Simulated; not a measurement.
**SnGeO4: properties of a relaxed candidate**

The task, for SnGeO4: see how the gap depends on the level of theory and compute the optical spectrum.

Program: an electronic-structure code. Level of theory: DFT PBE, scalar-relativistic, plane waves, PAW, unless a step names another level. These are calculated values, not measurements.

## 1. The starting structure

The structure is orthorhombic, space group Cmmm (No. 65). The conventional cell has a = 6.526 Å, b = 6.642 Å, c = 3.083 Å, α = 90.00°, β = 90.00°, γ = 90.00°. Around Sn (site symmetry mmm) lie 6 O at 2.05 to 2.11 Å. Around Ge (site symmetry mmm) lie 6 O at 1.91 to 1.96 Å. O (site symmetry m2m) has 2 Ge at 1.96 Å and 1 Sn at 2.11 Å in its first shell of neighbours. O (site symmetry 2mm) is surrounded by 1 Ge at 1.91 Å and 2 Sn at 2.05 Å.

As a file:

```
Sn Ge O
1.0
     3.26306   -3.32080    0.00000
     3.26306    3.32080    0.00000
     0.00000    0.00000    3.08260
Sn Ge O
1 1 4
Direct
  0.00000 0.00000 0.50000
  0.50000 0.50000 0.00000
  0.31720 0.68280 0.50000
  0.20724 0.20724 0.00000
  0.79276 0.79276 0.00000
  0.68280 0.31720 0.50000
```

The cell was relaxed beforehand at this level, from a generated guess; it needn't be the stable form of this composition. At a tolerance of 0.02 Å it has space group Cmmm (No. 65); it has 11.13 Å³/atom, an uncorrected energy of -1.55 eV/atom over the elements and, on its mesh, gap 0.67 eV.

## 2. The same geometry with r2SCAN

The input, input.yaml:

```yaml
crystal:
  lattice:
    - [3.2630553827, -3.3207968549, 0.0]
    - [3.2630553827, 3.3207968549, 0.0]
    - [0.0, 0.0, 3.0825962389]
  atoms:
    - { symbol: Sn, position: [0.0, 0.0, 0.5] }
    - { symbol: Ge, position: [0.5, 0.5, 0.0] }
    - { symbol: O, position: [0.3171992881, 0.6828007119, 0.5] }
    - { symbol: O, position: [0.2072437866, 0.2072437866, 0.0] }
    - { symbol: O, position: [0.7927562134, 0.7927562134, 0.0] }
    - { symbol: O, position: [0.6828007119, 0.3171992881, 0.5] }
basis:
  ecutwfc: 500
kpoints:
  mp_grid: { grid: [6, 6, 10] }
  band_path:
    path:
      - [[0.0, 0.0, 0.0], [-0.5, 0.5, 0.0], [-0.49138167, 0.50861833, 0.0]]
      - [[0.49138167, 0.49138167, 0.0], [0.0, 0.0, 0.0], [0.0, 0.0, 0.5], [0.49138167, 0.49138167, 0.5]]
      - [[-0.49138167, 0.50861833, 0.5], [-0.5, 0.5, 0.5], [-0.5, 0.5, 0.0]]
      - [[0.0, 0.0, 0.0], [0.0, 0.5, 0.0], [0.0, 0.5, 0.5], [0.0, 0.0, 0.5], [-0.5, 0.5, 0.5]]
    npoints: 14
hamiltonian:
  xc: r2scan
scf:
  occupations: { method: gaussian, width: 0.02 }
  n_extra_bands: 15
output:
  forces: true
  stress: true
  eigenvalues: true
  populations: true
  dos: { projected: true, de: 0.02, nscf_kmesh: { grid: [9, 9, 15] } }
  bader: true
  write_density: true
  write_potential: true
  elf: true
  volumetric_format: npy
```

Launch:

```console
$ dft run input.yaml --threads 1 --pin off --max-ram 2560MiB --backend cpu --events-out ev --progress --plain --runs-dir out
```

Standard output:

```text
Warning: RAYON_NUM_THREADS=1 ignored (pool sized by the plan → 1); use --threads N
scf.n_extra_bands = 15 over 26 filled bands (N_el = 52.0): the run solves 41 bands
Engine: dft, aarch64-unknown-linux-gnu
Pseudopotentials: kind: paw
Pseudopotential: Sn, paw, valence charge 14, recommended cutoff 500 eV (meta_gga), Sn.paw
Pseudopotential: Ge, paw, valence charge 14, recommended cutoff 500 eV (meta_gga), Ge.paw
Pseudopotential: O, paw, valence charge 6, recommended cutoff 500 eV (meta_gga), O.paw
Functional definition: r2SCAN
  parameter k0 = 0.174
  parameter k1 = 0.065
  parameter a1 = 4.9479
  exchange = r2scan_x(k0 = k0, k1 = k1, a1 = a1)
  correlation = r2scan_c
Crystal: 6 atoms, lattice volume = 66.806 Å³
Basis set: ecut = 500 eV, 1689 PW (Γ), exchange–correlation on 144×144×96 points (64 copies of the dense FFT grid, shifted against one another)
Bands: 41, of which v1, the nominal top of the filled ones, is band 26 counted from 1 (25 counted from 0)
Symmetry: 8 space group operations
Space group: Cmmm (ITA 65), of the structure as read, at distance tolerance 4.1e-5 Å
k-points: 78 of 360
Non-local potential: Sn, projectors of the file, l = 0: 2, l = 1: 2, l = 2: 2, l = 3: 2
Non-local potential: Ge, projectors of the file, l = 0: 2, l = 1: 2, l = 2: 3, l = 3: 1
Non-local potential: O, projectors of the file, l = 0: 2, l = 1: 2, l = 2: 1
PAW form: soft (Blöchl's): semilocal exchange-correlation on the pseudo side does not see the compensation charge
PAW frozen core: Sn, regenerated for the run's functional (the file was generated under x = pbe(κ = 0.804, μ = 0.2195149727645171), c = pbe(β = 0.06672455060314922))
PAW frozen core: Ge, regenerated for the run's functional (the file was generated under x = pbe(κ = 0.804, μ = 0.2195149727645171), c = pbe(β = 0.06672455060314922))
PAW frozen core: O, regenerated for the run's functional (the file was generated under x = pbe(κ = 0.804, μ = 0.2195149727645171), c = pbe(β = 0.06672455060314922))
PAW one-centre angular grid: Sn, 590 points (default); XC on 249 of its mesh's 2787 points in the sphere
PAW one-centre angular grid: Ge, 590 points (default); XC on 160 Gauss nodes
PAW one-centre angular grid: O, 302 points (default); XC on 160 Gauss nodes
Initial density: superposition of atomic densities (neutral atoms: chi_scale 0, normalization atom), corrected by the library's trained network
Initial wavefunctions: pseudopotential atomic-orbital guess
Functional: x = r2scan, c = r2scan; τ floored in thin density (d = 2e-4 eV/Å³)
SCF iter   1: F=—  HF=-12616.047283 eV  |F-HF|=—  |Δ(HF+E_count)|=         —  Δρ=1.09e-2  dr2=5.14e-2  dr2_τ=2.59e-1  ethr=1.77e-3  ⟨swp⟩=5.9  Hψ=14823  notcnv=0  defer=136
preconditioner: auto → Resta (q_TF=auto, 2.617 Å⁻¹)  ε∞=2.6  [insulator: Δε(μ)=1.358 eV  Ē_g=25.893 eV  σ=0.020 eV  W_gap=1.00  n_scr=18 (ndim 8)  ℏωp=32.8 eV  f_vac=0.028  D(μ)=0.00/eV (n_scr^D=0)  ε∞_Penn≈2.6]
SCF iter   2: F=—  HF=-12616.152902 eV  |F-HF|=—  |Δ(HF+E_count)|=   1.06e-1  Δρ=6.15e-3  dr2=1.36e-2  dr2_τ=8.92e-4  ethr=9.88e-5  ⟨swp⟩=2.3  Hψ=6294  notcnv=0  defer=774
SCF iter   3: F=—  HF=-12616.152774 eV  |F-HF|=—  |Δ(HF+E_count)|=   1.29e-4  Δρ=1.30e-3  dr2=4.78e-4  dr2_τ=4.89e-5  ethr=2.61e-5  ⟨swp⟩=2.6  Hψ=4361  notcnv=0  defer=774
SCF iter   4: F=—  HF=-12616.152638 eV  |F-HF|=—  |Δ(HF+E_count)|=   1.36e-4  Δρ=2.81e-4  dr2=4.55e-5  dr2_τ=1.13e-5  ethr=9.19e-7  ⟨swp⟩=2.0  Hψ=4174  notcnv=0  defer=774
SCF iter   5: F=—  HF=-12616.152626 eV  |F-HF|=—  |Δ(HF+E_count)|=   1.19e-5  Δρ=1.21e-4  dr2=5.05e-6  dr2_τ=6.84e-7  ethr=8.75e-8  ⟨swp⟩=2.0  Hψ=4452  notcnv=0  defer=774
SCF iter   6: F=—  HF=-12616.152630 eV  |F-HF|=—  |Δ(HF+E_count)|=   3.89e-6  Δρ=6.03e-5  dr2=2.14e-6  dr2_τ=2.31e-7  ethr=9.71e-9  ⟨swp⟩=2.1  Hψ=3634  notcnv=0  defer=774
SCF iter   7: F=—  HF=-12616.152629 eV  |F-HF|=—  |Δ(HF+E_count)|=   4.25e-7  Δρ=1.67e-5  dr2=1.47e-7  dr2_τ=1.60e-8  ethr=4.12e-9  ⟨swp⟩=2.0  Hψ=3368  notcnv=0  defer=774
SCF iter   8: F=-12616.152629 eV  HF=-12616.152629 eV  |F-HF|=9.94e-9  |Δ(HF+E_count)|=   1.84e-8  Δρ=5.47e-6  dr2=2.01e-8  dr2_τ=1.34e-9  ethr=1.92e-10  ⟨swp⟩=14.7  Hψ=23047  notcnv=0
SCF 1 converged in 8 iterations: F = -12616.152629 eV  dr2 = 2.01e-8
NSCF: frozen V_eff on 158 k-points
NSCF: frozen V_eff on 200 k-points
SCF converged after 8 iterations
Free energy (F): -12616.152629 eV
Harris-Foulkes:  -12616.152629 eV  (|F-HF|=9.94e-9)
Internal energy: -12616.152629 eV  (E = F + TS)
E sigma→0 (E₀):  -12616.152629 eV
Fermi energy:    9.420855 eV
--- Per-component energies (eV) ---
  E_band       = -230.281953
  E_kinetic    = 1005.142058
  E_local      = -4316.982092  (includes V_loc(G=0)·N_el)
  E_nonlocal   = 587.454275
  E_hartree    = 1958.053844
  E_xc         = -731.594632
  E_vxc        = -587.481993  (∫ρ·V_xc dr)
  E_paw        = -6854.965121  (= ΣΔE_a)
  E_vpaw       = -871.191014  (= ΣTr[D̂ρ^β])
  E_aug_tail   = 0.004167  (compensation charges beyond the density's cutoff)
  E_vtau       = 36.661987  (kinetic-family band-sum trace: ∫τ·v_τ [+ j·A + Jᵃ·Aᵃ] dr)
  E_ewald      = -4262.786918
  E_core_change = -0.478210  (= ΣΔE_core)
  E_smearing   = -0.000000  (= −TS)
  E_closure    = -0.000000  (closes the sum)
  Σ components = -12616.152629   (vs F -12616.152629, Δ=0.00e0)
--- Forces (eV/Å), atoms counted from 1 ---
  atom   1  Sn     0.00000000     0.00000000     0.00000000
  atom   2  Ge     0.00000000     0.00000000     0.00000000
  atom   3  O      0.00000000    -0.07626821     0.00000000
  atom   4  O     -0.00151652     0.00000000     0.00000000
  atom   5  O      0.00151652     0.00000000     0.00000000
  atom   6  O      0.00000000     0.07626821     0.00000000
  max |Σ_I F_I| component: 1.39e-17 eV/Å
--- Stress (GPa, compression-positive) ---
       -9.018837       0.000000       0.000000
        0.000000      -7.741037       0.000000
        0.000000       0.000000     -10.116684
  P = ⅓ Tr σ = -8.9589 GPa (-89.589 kbar)
--- Band table (eV; the first three rows and the last of 78) ---
  k-point 0: bands = ["-16.0950", "-15.9053", "-15.8877", "-15.8361", "-15.7764", "-12.9268", "-12.1657", "-12.1460", "-11.9581", "-11.9488", "-11.7121", "-9.9035", "-9.3053", "-8.2009", "-0.3268", "3.6746", "4.4311", "4.6750", "5.1145", "6.2211", "6.6799", "7.0726", "7.2694", "7.9759", "8.0175", "8.7624", "10.0793", "15.0772", "15.0990", "16.5672", "19.5883", "19.8143", "21.0500", "22.1197", "22.5335", "22.7526", "24.7153", "27.4815", "28.5724", "28.9212", "29.2148"]
  k-point 1: bands = ["-16.0847", "-15.9238", "-15.8815", "-15.8356", "-15.7790", "-12.8633", "-12.3051", "-12.1498", "-11.9615", "-11.9556", "-11.6492", "-9.6858", "-9.2373", "-8.2610", "-0.3276", "3.7788", "4.2808", "4.7663", "5.1941", "5.8106", "6.2856", "6.6913", "6.8233", "7.9489", "8.0836", "8.6742", "10.8109", "15.3361", "15.6154", "17.0039", "18.7966", "20.5683", "21.0627", "22.0547", "22.5039", "22.7260", "24.4157", "26.3069", "27.2675", "28.0503", "29.6052"]
  k-point 2: bands = ["-16.0596", "-15.9712", "-15.8637", "-15.8342", "-15.7857", "-12.7058", "-12.6340", "-12.1016", "-11.9943", "-11.9491", "-11.4506", "-9.1971", "-9.0564", "-8.4521", "-0.3187", "3.9341", "4.0698", "4.6036", "4.9875", "5.4273", "5.8815", "5.9332", "5.9552", "7.8475", "8.0406", "8.4163", "12.1369", "15.8424", "16.8543", "18.0817", "18.1583", "21.0751", "21.1864", "21.8609", "22.3963", "22.6585", "23.9354", "24.9207", "25.5518", "26.6241", "29.8789"]
  k-point 77: bands = ["-16.0914", "-16.0116", "-15.8295", "-15.8038", "-15.8026", "-13.2525", "-12.4322", "-12.0816", "-11.9250", "-11.9045", "-10.0186", "-9.4806", "-8.6588", "-8.2034", "-0.6024", "0.6269", "3.1191", "3.2176", "5.2976", "5.7266", "6.0877", "6.3126", "7.4916", "7.5893", "7.8053", "8.0359", "13.3475", "13.9416", "18.3431", "19.1256", "20.2426", "20.6660", "20.7921", "22.0659", "22.0794", "23.8054", "24.4954", "24.7950", "25.4417", "25.8634", "26.5892"]
--- Löwdin populations: 6 sites ---
  site symbol       q [e]
     0     Sn     12.1691
     1     Ge     12.4470
     2      O      6.7683
     3      O      6.7980
     4      O      6.7980
     5      O      6.7683
  spilling = 0.004835 (of n_electrons = 52.000000)
--- Bader charges: 6 sites ---
  site symbol  charge [e]  shift [e]
     0     Sn      2.6102     0.0160
     1     Ge      2.5223     0.0185
     2      O     -1.2766     0.0081
     3      O     -1.2897     0.0091
     4      O     -1.2896     0.0091
     5      O     -1.2766     0.0081
  estimated error of the sums over rays = 3.5e-4 e
```

It took 2.3 min on 1 thread of Arm Neoverse V1, shared host; peak memory 0.72 GiB.

Site by site:

```
atom  Löwdin electrons  Bader charge (e)  Bader volume (Å³)
 Sn1             12.17             +2.61                9.8
 Ge2             12.45             +2.52                6.7
  O3              6.77             -1.28               12.7
  O4              6.80             -1.29               12.5
  O5              6.80             -1.29               12.5
  O6              6.77             -1.28               12.7
```

The Löwdin counts miss 0.25 of the 52 electrons, which the atomic orbitals do not span, so they are no charges.

bands.tsv at the labelled points (eV, zero at the valence-band top; the bands nearest the gap):

| point | band 23 | band 24 | band 25 | band 26 | band 27 | band 28 | band 29 |
| --- | --- | --- | --- | --- | --- | --- | --- |
| Γ | -1.49 | -0.79 | -0.74 | 0.00 | 1.32 | 6.31 | 6.34 |
| Y | -1.77 | -1.58 | -1.53 | -0.79 | 4.53 | 5.31 | 7.90 |
| C0 | -1.77 | -1.58 | -1.53 | -0.79 | 4.53 | 5.31 | 7.90 |
| Σ0 | -1.77 | -1.58 | -1.53 | -0.79 | 4.53 | 5.31 | 7.90 |
| Γ | -1.49 | -0.79 | -0.74 | 0.00 | 1.32 | 6.31 | 6.34 |
| Z | -2.17 | -1.59 | -1.57 | -1.35 | 6.19 | 6.52 | 9.70 |
| A0 | -1.27 | -1.17 | -0.96 | -0.73 | 4.59 | 5.18 | 9.58 |
| E0 | -1.27 | -1.17 | -0.96 | -0.73 | 4.59 | 5.18 | 9.58 |
| T | -1.27 | -1.17 | -0.96 | -0.73 | 4.58 | 5.18 | 9.58 |
| Y | -1.77 | -1.58 | -1.53 | -0.79 | 4.53 | 5.31 | 7.90 |
| Γ | -1.49 | -0.79 | -0.74 | 0.00 | 1.32 | 6.31 | 6.34 |
| S | -1.65 | -1.25 | -0.65 | -0.63 | 4.38 | 4.85 | 7.58 |
| R | -1.34 | -1.31 | -1.04 | -0.69 | 6.50 | 6.66 | 8.05 |
| Z | -2.17 | -1.59 | -1.57 | -1.35 | 6.19 | 6.52 | 9.70 |
| T | -1.27 | -1.17 | -0.96 | -0.73 | 4.58 | 5.18 | 9.58 |

Highest filled and lowest empty level along the path:

```
distance (1/Å)  highest filled (eV)  lowest empty (eV)
          0.00                 0.00               1.32
          0.27                -0.19               2.22
          0.54                -0.56               3.57
          0.81                -0.76               4.42
          0.95                -0.79               4.53
          0.95                -0.79               4.53
          0.96                -0.79               4.53
          0.96                -0.79               4.53
          1.17                -0.72               4.71
          1.44                -0.47               3.56
          1.71                -0.12               1.95
          1.98                -0.01               1.43
          2.27                -0.28               3.09
          2.56                -0.85               4.83
          2.86                -1.33               6.04
          3.13                -1.39               6.36
          3.40                -1.17               5.93
          3.67                -0.83               4.92
          3.87                -0.73               4.59
          3.88                -0.73               4.59
          3.88                -0.73               4.58
          3.89                -0.73               4.58
          4.04                -0.73               4.64
          4.33                -0.75               4.93
          4.62                -0.77               4.85
          4.91                -0.79               4.53
          5.05                -0.06               1.65
          5.25                -0.30               2.65
          5.44                -0.55               3.77
          5.66                -0.63               4.42
          5.95                -0.71               5.28
          6.24                -0.86               6.13
          6.53                -0.70               6.49
          6.75                -0.80               6.45
          6.94                -1.14               6.31
          7.13                -1.34               6.21
          7.35                -1.34               6.17
          7.62                -1.17               5.86
          7.89                -0.89               5.15
          8.16                -0.73               4.61
```

Counts of states by energy window (eV from the valence-band top), total and by projection:

```
from  to  total  Sn 5s  Ge 4p  O 2p
  -8  -7   1.20   0.23   0.04  0.72
  -7  -6   1.11   0.15   0.06  0.71
  -6  -5   2.03   0.05   0.24  1.48
  -5  -4   3.14   0.05   0.33  2.42
  -4  -3   2.96   0.03   0.16  2.44
  -3  -2   3.52   0.01   0.08  3.17
  -2  -1   5.46   0.01   0.02  5.26
  -1   0   3.15   0.00   0.01  3.09
   0   1   0.00   0.00   0.00  0.00
   1   2   0.02   0.00   0.00  0.00
   2   3   0.10   0.02   0.00  0.02
   3   4   0.26   0.05   0.01  0.07
   4   5   0.71   0.11   0.02  0.22
   5   6   1.69   0.44   0.08  0.55
   6   7   1.18   0.32   0.07  0.42
```

Below -8 eV lie 29 or so more states.

Axes a, b and c in the maps are those of this run's conventional cell (a, b, c = 6.526, 6.642, 3.083 Å).

Density in a lattice plane of the grid's cell (edges 6.53 and 3.08 Å, at 0.000 of the third edge), which holds Sn and Ge and O.

Ten even steps from '0' (0.06 e/Å³) to '9' (57.47 e/Å³):
```
000000000001310000000000
000000000000000000000000
000000000000000000000000
110000000000000000000001
220000000000000000000002
110000000000000000000001
000000000000000000000000
000000000000000000000000
000000000001310000000000
000001000004940000010000
```
Columns run along the first of these edges and rows up along the second, over one cell in 24 and 10 even steps from the bottom left corner. Atoms in the plane (fractional): Sn at (0.00, 0.50), Ge at (0.50, 0.00), O at (0.21, 0.00), O at (0.79, 0.00).

ELF in the same plane.

Values, 6 rows by 12 columns:
```
0.15 0.38 0.80 0.77 0.47 0.18 0.09 0.18 0.47 0.77 0.80 0.38
0.06 0.16 0.34 0.38 0.08 0.11 0.15 0.11 0.08 0.38 0.34 0.16
0.00 0.08 0.14 0.04 0.02 0.06 0.07 0.06 0.02 0.04 0.14 0.08
0.06 0.16 0.34 0.38 0.08 0.11 0.15 0.11 0.08 0.38 0.34 0.16
0.15 0.38 0.80 0.77 0.47 0.18 0.09 0.18 0.47 0.77 0.80 0.38
0.08 0.63 0.48 0.54 0.67 0.11 0.26 0.11 0.67 0.54 0.48 0.63
```
Columns run along the first of these edges and rows up along the second, over one cell in 12 and 6 even steps from the bottom left corner. Atoms in the plane (fractional): Sn at (0.00, 0.50), Ge at (0.50, 0.00), O at (0.21, 0.00), O at (0.79, 0.00).

Both are smooth fields of the valence electrons: close to the nuclei they are not physical.

Maxima of ELF outside the ion cores: 0.87 beside O, off the lines to its neighbours, 0.6 Å from O; 0.82 in the shell around O, 0.6 Å from O.

## 3. Changing settings: mp_grid.grid [2, 2, 3], n_extra_bands 1

The input, input.yaml:

```yaml
crystal:
  lattice:
    - [3.2630553827, -3.3207968549, 0.0]
    - [3.2630553827, 3.3207968549, 0.0]
    - [0.0, 0.0, 3.0825962389]
  atoms:
    - { symbol: Sn, position: [0.0, 0.0, 0.5] }
    - { symbol: Ge, position: [0.5, 0.5, 0.0] }
    - { symbol: O, position: [0.3171992881, 0.6828007119, 0.5] }
    - { symbol: O, position: [0.2072437866, 0.2072437866, 0.0] }
    - { symbol: O, position: [0.7927562134, 0.7927562134, 0.0] }
    - { symbol: O, position: [0.6828007119, 0.3171992881, 0.5] }
basis:
  ecutwfc: 500
kpoints:
  mp_grid: { grid: [2, 2, 3] }
hamiltonian:
  xc: r2scan
scf:
  occupations: { method: gaussian, width: 0.02 }
  n_extra_bands: 1
output:
  forces: true
  eigenvalues: true
  stress: true
```

Launch:

```console
$ dft run input.yaml --threads 1 --pin off --max-ram 2560MiB --backend cpu --events-out ev --progress --plain --runs-dir out
```

Standard output, shortened:

```text
Warning: RAYON_NUM_THREADS=1 ignored (pool sized by the plan → 1); use --threads N
scf.n_extra_bands = 1 over 26 filled bands (N_el = 52.0): the run solves 27 bands
[...]
Pseudopotentials: kind: paw
Pseudopotential: Sn, paw, valence charge 14, recommended cutoff 500 eV (meta_gga), Sn.paw
Pseudopotential: Ge, paw, valence charge 14, recommended cutoff 500 eV (meta_gga), Ge.paw
Pseudopotential: O, paw, valence charge 6, recommended cutoff 500 eV (meta_gga), O.paw
[...]
  atom   3  O      0.00000000    -0.08765789     0.00000000
  atom   4  O     -0.00876889     0.00000000     0.00000000
  atom   5  O      0.00876889     0.00000000     0.00000000
  atom   6  O      0.00000000     0.08765789     0.00000000
[...]
--- Stress (GPa, compression-positive) ---
       -9.819985       0.000000       0.000000
        0.000000      -8.284257       0.000000
        0.000000       0.000000      -9.991699
  P = ⅓ Tr σ = -9.3653 GPa (-93.653 kbar)
--- Band table (eV; the first three rows and the last of 6) ---
[... band rows left out ...]
[...]
```

Run time: 4 s. Hardware: 1 thread of Arm Neoverse V1, shared host; peak memory 0.44 GiB.

```
    run     ending   energy change  pressure (GPa)  gap (eV)  force (eV/Å)  cycles     time
 step 2  converged               0            -9.0      1.32          0.08       8  2.3 min
variant  converged  +18.2 meV/atom            -9.4      1.30          0.09       8      4 s
```

Changing the k-point mesh and band count moves the energy by +18.2 meV/atom, and the pressure goes from -9.0 to -9.4 GPa. The energy is not variational in the mesh, so the sign tells nothing. The other settings changed steer the path, not the converged energy, so the shift is the mesh's. The variant is not converged in its settings.

## 4. Seeking the band edges over the whole zone (r2SCAN)

The input, input.yaml:

```yaml
crystal:
  lattice:
    - [3.2630553827, -3.3207968549, 0.0]
    - [3.2630553827, 3.3207968549, 0.0]
    - [0.0, 0.0, 3.0825962389]
  atoms:
    - { symbol: Sn, position: [0.0, 0.0, 0.5] }
    - { symbol: Ge, position: [0.5, 0.5, 0.0] }
    - { symbol: O, position: [0.3171992881, 0.6828007119, 0.5] }
    - { symbol: O, position: [0.2072437866, 0.2072437866, 0.0] }
    - { symbol: O, position: [0.7927562134, 0.7927562134, 0.0] }
    - { symbol: O, position: [0.6828007119, 0.3171992881, 0.5] }
basis:
  ecutwfc: 500
kpoints:
  mp_grid: { grid: [6, 6, 10] }
  band_path: { path: [VBM, CBM], npoints: 2 }
hamiltonian:
  xc: r2scan
scf:
  occupations: { method: gaussian, width: 0.02 }
output:
  forces: false
  stress: false
  eigenvalues: true
checkpoint:
  read: start.run
  write: ck
  compress: false
  write_wavefunctions: false
  write_every: 100000
```

Launch:

```console
$ dft run input.yaml --threads 1 --pin off --max-ram 2560MiB --backend cpu --events-out ev --progress --plain --runs-dir out
```

Standard output, shortened:

```text
Warning: RAYON_NUM_THREADS=1 ignored (pool sized by the plan → 1); use --threads N
[...]
Pseudopotentials: kind: paw
Pseudopotential: Sn, paw, valence charge 14, recommended cutoff 500 eV (meta_gga), Sn.paw
Pseudopotential: Ge, paw, valence charge 14, recommended cutoff 500 eV (meta_gga), Ge.paw
Pseudopotential: O, paw, valence charge 6, recommended cutoff 500 eV (meta_gga), O.paw
Functional definition: r2SCAN
[...]
Crystal: 6 atoms, lattice volume = 66.806 Å³
[...]
NSCF: frozen V_eff on 52 k-points
NSCF: frozen V_eff on 52 k-points
NSCF: frozen V_eff on 5 k-points
NSCF: frozen V_eff on 5 k-points
NSCF: frozen V_eff on 5 k-points
NSCF: frozen V_eff on 5 k-points
NSCF: frozen V_eff on 5 k-points
NSCF: frozen V_eff on 5 k-points
NSCF: frozen V_eff on 3 k-points
SCF converged after 2 iterations
Free energy (F): -12616.152629 eV
[...]
E sigma→0 (E₀):  -12616.152629 eV
Fermi energy:    9.420813 eV
[...]
--- Band table (eV; the first three rows and the last of 78) ---
[...]
```

Wall time 27 s (1 thread of Arm Neoverse V1, shared host); peak memory 0.52 GiB.

start.run is the saved state of the run that this one goes on from.

(Part 1 of 3 ends here.)
